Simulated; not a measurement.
# Ge3Pd (Pm-3m): further runs

The runs below take Ge3Pd through single point, equation of state, with LDA.

All numbers are computed with an electronic-structure code; they aren't measurements. Logs are shortened: lines on timing, memory, paths and dates and some standing lists are left out, and cuts for length are marked.

## Step 1: Starting point

Symmetry: Pm-3m, No. 221, cubic system. Conventional cell: a = 4.142 Å, b = 4.142 Å, c = 4.142 Å, α = 90.00°, β = 90.00°, γ = 90.00°. Around Pd (site symmetry m-3m) lie 12 Ge at 2.93 Å. Ge (site symmetry 4/mmm) has 4 Pd at 2.93 Å and 8 Ge at 2.93 Å as nearest neighbours.

The cell comes from a database or a generator and needn't be the stable form of this composition.

## Step 2: Single point, LDA, 16.70 Å³/atom (volume scaled by 0.94)

Input file input.yaml:

```yaml
crystal:
  lattice:
    - [4.0574681928, 0.0, 0.0]
    - [0.0, 4.0574681928, 0.0]
    - [0.0, 0.0, 4.0574681928]
  atoms:
    - { symbol: Pd, position: [0.0, 0.0, 0.0] }
    - { symbol: Ge, position: [0.5, 0.5, 0.0] }
    - { symbol: Ge, position: [0.5, 0.0, 0.5] }
    - { symbol: Ge, position: [0.0, 0.5, 0.5] }
kpoints:
  mp_grid: { grid: [7, 7, 7] }
scf:
  occupations: { method: fermi_dirac, width: 0.05 }
hamiltonian:
  xc: lda
  pseudopotentials: { kind: all_electron, lapw: { basis_error: 0.002 } }
output:
  forces: true
  stress: true
  eigenvalues: true
```

Potentials or basis: all-electron LAPW, scalar-relativistic.

Started as:

```bash
$ dft run input.yaml --threads 2 --pin off --max-ram 8192MiB --backend cpu --events-out ev --progress --plain --runs-dir out
```

The log of the run:

```text
Warning: RAYON_NUM_THREADS=2 ignored (pool sized by the plan → 2); use --threads N
LAPW: plane waves up to 7.420 Å⁻¹, error target 2.0e-3 eV per atom; small_component_spin mean_spin; Ge in spheres of 1.390 Å, 22 of its electrons in bands, Dirac shells []; Pd in spheres of 1.480 Å, 18 of its electrons in bands, Dirac shells [] (how accurate: hamiltonian.pseudopotentials.lapw.basis_error, Limitations)
Engine: dft, aarch64-unknown-linux-gnu
Pseudopotentials: kind: all_electron
Pseudopotential: Pd, LAPW, valence charge 18, lapw/all_electron/scalar/gaussian/Pd, Koelling and Harmon's equation, gaussian nucleus
Pseudopotential: Ge, LAPW, valence charge 22, lapw/all_electron/scalar/gaussian/Ge, Koelling and Harmon's equation, gaussian nucleus
Functional definition: SPW92
  exchange = slater_x
  correlation = pw_c
Crystal: 4 atoms, lattice volume = 66.798 Å³
Basis set: ecut = 209.77126418069622 eV, 461 PW (Γ), exchange–correlation at level 2
Bands: 51, of which v1, the nominal top of the filled ones, is band 42 counted from 1 (41 counted from 0)
Symmetry: 48 space group operations
Space group: Pm-3m (ITA 221), of the structure as read, at distance tolerance 4.1e-5 Å
k-points: 20 of 343
Non-local potential: Pd, projectors of the file, none
Non-local potential: Ge, projectors of the file, none
Initial density: superposition of atomic densities (chi_scale 0.1, normalization cell, long waves kept (reshape's long-wave potential 0.00 eV rms))
Initial wavefunctions: plane waves of lowest kinetic energy (no species holds an atomic orbital)
Functional: x = slater, c = lda
iter 1 solved again at ethr=8.13e-3 eV; its pass at ethr=1.00e-1 eV (dr2=6.83e0 eV) is discarded
SCF iter   1: F=—  HF=-308292.793566 eV  |F-HF|=—  |Δ(HF+E_count)|=         —  Δρ=6.55e-2  dr2=6.83e0  ethr=8.13e-3  ⟨swp⟩=2.0  Hψ=6483  notcnv=0
preconditioner: auto → Kerker (q_TF=auto, 2.835 Å⁻¹)  [metal: Δε(μ)=0.061 eV  Ē_g=21.123 eV  σ=0.050 eV  W_gap=0.27  n_scr=26 (ndim 8)  ℏωp=32.8 eV  f_vac=0.000  D(μ)=4.19/eV (n_scr^D=32)]
SCF iter   2: F=—  HF=-308296.047340 eV  |F-HF|=—  |Δ(HF+E_count)|=    3.25e0  Δρ=4.27e-2  dr2=2.62e0  ethr=8.13e-3  ⟨swp⟩=3.0  Hψ=3098  notcnv=0
iter 3 solved again at ethr=2.76e-4 eV; its pass at ethr=3.11e-3 eV (dr2=2.32e-1 eV) is discarded
SCF iter   3: F=—  HF=-308290.171059 eV  |F-HF|=—  |Δ(HF+E_count)|=    5.88e0  Δρ=1.36e-2  dr2=2.32e-1  ethr=2.76e-4  ⟨swp⟩=2.0  Hψ=5364  notcnv=0
SCF iter   4: F=—  HF=-308289.787306 eV  |F-HF|=—  |Δ(HF+E_count)|=   3.84e-1  Δρ=5.66e-3  dr2=5.29e-2  ethr=2.76e-4  ⟨swp⟩=2.8  Hψ=3279  notcnv=0
SCF iter   5: F=—  HF=-308289.781279 eV  |F-HF|=—  |Δ(HF+E_count)|=   6.03e-3  Δρ=3.94e-3  dr2=2.83e-2  ethr=6.30e-5  ⟨swp⟩=2.0  Hψ=3067  notcnv=0
SCF iter   6: F=—  HF=-308289.777754 eV  |F-HF|=—  |Δ(HF+E_count)|=   3.53e-3  Δρ=3.10e-3  dr2=1.78e-2  ethr=3.37e-5  ⟨swp⟩=2.0  Hψ=3067  notcnv=0
SCF iter   7: F=—  HF=-308289.771795 eV  |F-HF|=—  |Δ(HF+E_count)|=   5.96e-3  Δρ=5.99e-4  dr2=5.61e-4  ethr=2.12e-5  ⟨swp⟩=2.0  Hψ=3067  notcnv=0
SCF iter   8: F=—  HF=-308289.771688 eV  |F-HF|=—  |Δ(HF+E_count)|=   1.07e-4  Δρ=2.83e-4  dr2=4.51e-5  ethr=6.68e-7  ⟨swp⟩=2.0  Hψ=3067  notcnv=0
SCF iter   9: F=—  HF=-308289.771712 eV  |F-HF|=—  |Δ(HF+E_count)|=   2.44e-5  Δρ=2.30e-4  dr2=9.02e-5  ethr=5.37e-8  ⟨swp⟩=2.3  Hψ=3080  notcnv=0
SCF iter  10: F=—  HF=-308289.771684 eV  |F-HF|=—  |Δ(HF+E_count)|=   2.84e-5  Δρ=8.36e-5  dr2=1.11e-5  ethr=5.37e-8  ⟨swp⟩=2.0  Hψ=3067  notcnv=0
SCF iter  11: F=—  HF=-308289.771678 eV  |F-HF|=—  |Δ(HF+E_count)|=   5.60e-6  Δρ=7.05e-6  dr2=7.90e-8  ethr=1.32e-8  ⟨swp⟩=2.0  Hψ=3067  notcnv=0
SCF iter  12: F=-308289.771678 eV  HF=-308289.771678 eV  |F-HF|=9.90e-9  |Δ(HF+E_count)|=   2.21e-8  Δρ=2.26e-6  dr2=5.83e-9  ethr=9.40e-11  ⟨swp⟩=2.0  Hψ=3072  notcnv=0
SCF 1 converged in 12 iterations: F = -308289.771678 eV  dr2 = 5.83e-9
SCF converged after 12 iterations
Free energy (F): -308289.771678 eV
Harris-Foulkes:  -308289.771678 eV  (|F-HF|=9.90e-9)
Internal energy: -308289.756229 eV  (E = F + TS)
E sigma→0 (E₀):  -308289.763954 eV
Entropy (-TS):   -0.015449 eV (-3.862 meV/atom)
Fermi energy:    15.669947 eV
--- Per-component energies (eV) ---
  E_band       = -2962.594112
  E_kinetic    = 317754.899790
  E_xc         = -10062.861806
  E_electrostatic = -615981.794214  (all electrons and nuclei)
  E_smearing   = -0.015449  (= −TS)
  E_closure    = 0.000000  (closes the sum)
  E_atoms      = -308269.403252  (free atoms, spherical and without spin; not in F)
  Σ components = -308289.771678   (vs F -308289.771678, Δ=0.00e0)
  Basis errors (estimates in eV, not in F): energy 4.3e-4 per atom: plane waves 4.2e-4 (2.2e-4 summed), levels above the bands 4.6e-83, relativity 2.3e-9, radial functions 8.8e-6, core shells 7.5e-7; eigenvalues (radial functions only) 7.4e-6; not estimated: angular momenta, meshes, grids; target (lapw.basis_error) 2.0e-3; muffin-tin radii Ge 1.390 Å, Pd 1.480 Å
--- Forces (eV/Å), atoms counted from 1 ---
  atom   1  Pd    -0.00000000    -0.00000000     0.00000000
  atom   2  Ge     0.00000000     0.00000000    -0.00000000
  atom   3  Ge     0.00000000    -0.00000000     0.00000000
  atom   4  Ge     0.00000000     0.00000000    -0.00000000
  max |Σ_I F_I| component: 2.94e-30 eV/Å
--- Stress (GPa, compression-positive) ---
       -1.661446       0.000000       0.000000
        0.000000      -1.661446       0.000000
        0.000000       0.000000      -1.661446
  P = ⅓ Tr σ = -1.6614 GPa (-16.614 kbar)
--- Band table (eV; the first three rows and the last of 20) ---
  k-point 0: bands = ["-147.2076", "-147.2074", "-147.2074", "-94.8614", "-94.8614", "-94.8614", "-94.8515", "-94.8515", "-94.8515", "-94.8514", "-94.8514", "-94.8514", "-68.5858", "-34.4156", "-34.4156", "-34.4156", "-9.2173", "-9.2173", "-9.2173", "-9.2048", "-9.1436", "-9.1436", "-9.0897", "-9.0897", "-9.0897", "-9.0667", "-9.0667", "-9.0223", "-9.0099", "-9.0099", "-9.0099", "2.4436", "9.4941", "9.4941", "11.9255", "11.9255", "11.9255", "12.7642", "12.7642", "12.7642", "14.0992", "14.0992", "16.4329", "18.7042", "18.7042", "18.7042", "21.4663", "21.4663", "21.4663", "24.9343", "24.9343"]
  k-point 1: bands = ["-147.2076", "-147.2074", "-147.2074", "-94.8614", "-94.8614", "-94.8614", "-94.8515", "-94.8515", "-94.8515", "-94.8514", "-94.8514", "-94.8514", "-68.5858", "-34.4159", "-34.4155", "-34.4155", "-9.2159", "-9.2079", "-9.2079", "-9.1983", "-9.1425", "-9.1379", "-9.0912", "-9.0897", "-9.0897", "-9.0718", "-9.0665", "-9.0270", "-9.0203", "-9.0203", "-9.0099", "2.6240", "8.6026", "9.6421", "11.7446", "11.7446", "12.1884", "12.7720", "13.0880", "13.0880", "13.7245", "14.4945", "17.2292", "18.5196", "18.5196", "18.6498", "20.3978", "20.9048", "20.9048", "24.9140", "25.4709"]
  k-point 2: bands = ["-147.2076", "-147.2074", "-147.2074", "-94.8614", "-94.8614", "-94.8614", "-94.8515", "-94.8515", "-94.8515", "-94.8514", "-94.8514", "-94.8514", "-68.5857", "-34.4168", "-34.4155", "-34.4155", "-9.2124", "-9.1811", "-9.1811", "-9.1811", "-9.1399", "-9.1229", "-9.0945", "-9.0903", "-9.0903", "-9.0861", "-9.0662", "-9.0484", "-9.0484", "-9.0398", "-9.0098", "3.1530", "7.0348", "10.0782", "11.4865", "11.4865", "12.6325", "12.7895", "12.8294", "13.8107", "13.8107", "15.0368", "17.5039", "17.5039", "18.5591", "18.5681", "19.4878", "20.9812", "20.9812", "24.8652", "25.4194"]
  k-point 19: bands = ["-147.2075", "-147.2075", "-147.2075", "-94.8628", "-94.8606", "-94.8606", "-94.8522", "-94.8522", "-94.8522", "-94.8507", "-94.8507", "-94.8507", "-68.5857", "-34.4171", "-34.4171", "-34.4171", "-9.1713", "-9.1647", "-9.1647", "-9.1540", "-9.1540", "-9.1521", "-9.1481", "-9.0880", "-9.0811", "-9.0811", "-9.0730", "-9.0730", "-9.0288", "-9.0288", "-9.0220", "6.5819", "7.2163", "7.2163", "9.9380", "10.9334", "11.0595", "11.0595", "13.2323", "13.2323", "14.0472", "14.0472", "14.1720", "15.7669", "22.5792", "22.5792", "23.0305", "23.4915", "23.4915", "27.7030", "28.0945"]
```

Run time: 8.4 s. Hardware: 2 threads of Arm Neoverse V2, shared host; peak memory 0.36 GiB.

Results:

- Free energy: -308289.7717 eV
- Pressure: -1.7 GPa
- Band gap on the k mesh: none (metal or under the smearing width)

## Step 3: Single point, LDA, 17.05 Å³/atom (volume scaled by 0.96)

input.yaml: that of step 2 with these lines changed.

```diff
@@ -2,5 +2,5 @@
   lattice:
-    - [4.0574681928, 0.0, 0.0]
-    - [0.0, 4.0574681928, 0.0]
-    - [0.0, 0.0, 4.0574681928]
+    - [4.0860428539, 0.0, 0.0]
+    - [0.0, 4.0860428539, 0.0]
+    - [0.0, 0.0, 4.0860428539]
   atoms:
```

Potentials or basis: all-electron LAPW, scalar-relativistic.

Started as:

```bash
$ dft run input.yaml --threads 2 --pin off --max-ram 8192MiB --backend cpu --events-out ev --progress --plain --runs-dir out
```

Wall time 8.4 s (2 threads of Arm Neoverse V2, shared host); peak memory 0.35 GiB.

It converged, with:

```yaml
Free_energy: -308289.7478 eV
Pressure: -3.7 GPa
Band_gap_on_the_k_mesh: none (metal or under the smearing width)
```

## Step 4: Single point, LDA, 17.41 Å³/atom (volume scaled by 0.98)

input.yaml: that of step 3 with these lines changed.

```diff
@@ -2,5 +2,5 @@
   lattice:
-    - [4.0860428539, 0.0, 0.0]
-    - [0.0, 4.0860428539, 0.0]
-    - [0.0, 0.0, 4.0860428539]
+    - [4.1142233503, 0.0, 0.0]
+    - [0.0, 4.1142233503, 0.0]
+    - [0.0, 0.0, 4.1142233503]
   atoms:
```

Started as:

```bash
$ dft run input.yaml --threads 2 --pin off --max-ram 8192MiB --backend cpu --events-out ev --progress --plain --runs-dir out
```

It took 8.8 s on 2 threads of Arm Neoverse V2, shared host; peak memory 0.36 GiB.

The run converged. Its results:

```
Free energy            : -308289.7072 eV
Pressure               : -5.4 GPa
Band gap on the k mesh : none (metal or under the smearing width)
```

## Step 5: Single point, LDA, 17.77 Å³/atom

input.yaml: that of step 4 with these lines changed.

```diff
@@ -2,5 +2,5 @@
   lattice:
-    - [4.1142233503, 0.0, 0.0]
-    - [0.0, 4.1142233503, 0.0]
-    - [0.0, 0.0, 4.1142233503]
+    - [4.142023, 0.0, 0.0]
+    - [0.0, 4.142023, 0.0]
+    - [0.0, 0.0, 4.142023]
   atoms:
```

Started as:

```bash
$ dft run input.yaml --threads 2 --pin off --max-ram 8192MiB --backend cpu --events-out ev --progress --plain --runs-dir out
```

It took 8.3 s on 2 threads of Arm Neoverse V2, shared host; peak memory 0.35 GiB.

The run converged. Its results:

```yaml
Free_energy: -308289.6519 eV
Pressure: -7.0 GPa
Band_gap_on_the_k_mesh: none (metal or under the smearing width)
```

## Step 6: Single point, LDA, 18.12 Å³/atom (volume scaled by 1.02)

input.yaml: that of step 5 with these lines changed.

```diff
@@ -2,5 +2,5 @@
   lattice:
-    - [4.142023, 0.0, 0.0]
-    - [0.0, 4.142023, 0.0]
-    - [0.0, 0.0, 4.142023]
+    - [4.1694544153, 0.0, 0.0]
+    - [0.0, 4.1694544153, 0.0]
+    - [0.0, 0.0, 4.1694544153]
   atoms:
```

Potentials or basis: all-electron LAPW, scalar-relativistic.

Started as:

```bash
$ dft run input.yaml --threads 2 --pin off --max-ram 8192MiB --backend cpu --events-out ev --progress --plain --runs-dir out
```

Run time: 8.2 s. Hardware: 2 threads of Arm Neoverse V2, shared host; peak memory 0.36 GiB.

The run converged. Its results:

| Item | Value |
| --- | --- |
| Free energy | -308289.5838 eV |
| Pressure | -8.3 GPa |
| Band gap on the k mesh | none (metal or under the smearing width) |

## Step 7: Single point, LDA, 18.48 Å³/atom (volume scaled by 1.04)

input.yaml: that of step 6 with these lines changed.

```diff
@@ -2,5 +2,5 @@
   lattice:
-    - [4.1694544153, 0.0, 0.0]
-    - [0.0, 4.1694544153, 0.0]
-    - [0.0, 0.0, 4.1694544153]
+    - [4.1965295533, 0.0, 0.0]
+    - [0.0, 4.1965295533, 0.0]
+    - [0.0, 0.0, 4.1965295533]
   atoms:
```

Started as:

```bash
$ dft run input.yaml --threads 2 --pin off --max-ram 8192MiB --backend cpu --events-out ev --progress --plain --runs-dir out
```

It took 7.6 s on 2 threads of Arm Neoverse V2, shared host; peak memory 0.36 GiB.

It converged, with:

* Free energy: -308289.5044 eV
* Pressure: -9.5 GPa
* Band gap on the k mesh: none (metal or under the smearing width)

## Step 8: Single point, LDA, 18.83 Å³/atom (volume scaled by 1.06)

input.yaml: that of step 7 with these lines changed.

```diff
@@ -2,5 +2,5 @@
   lattice:
-    - [4.1965295533, 0.0, 0.0]
-    - [0.0, 4.1965295533, 0.0]
-    - [0.0, 0.0, 4.1965295533]
+    - [4.2232597616, 0.0, 0.0]
+    - [0.0, 4.2232597616, 0.0]
+    - [0.0, 0.0, 4.2232597616]
   atoms:
```

Started as:

```bash
$ dft run input.yaml --threads 2 --pin off --max-ram 8192MiB --backend cpu --events-out ev --progress --plain --runs-dir out
```

Run time: 7.8 s. Hardware: 2 threads of Arm Neoverse V2, shared host; peak memory 0.36 GiB.

Results (log left out):

| Item | Value |
| --- | --- |
| Free energy | -308289.4149 eV |
| Pressure | -10.6 GPa |
| Band gap on the k mesh | none (metal or under the smearing width) |

## Step 9: Equation of state, LDA

Potentials or basis: all-electron LAPW, scalar-relativistic.

No new run: the results of the series are fitted here.

Results:

```
Equilibrium volume : 16.43 Å³/atom (rough: see the caveat)
Bulk modulus       : 108 GPa (rough)
```

Energy against volume, from the lowest point:
```tsv
volume (Å³/atom)	energy (meV/atom)
16.700	0.00
17.055	5.98
17.410	16.13
17.766	29.94
18.121	46.96
18.476	66.83
18.831	89.18
```

Caveat: the minimum lies near or beyond the end of the volumes run.
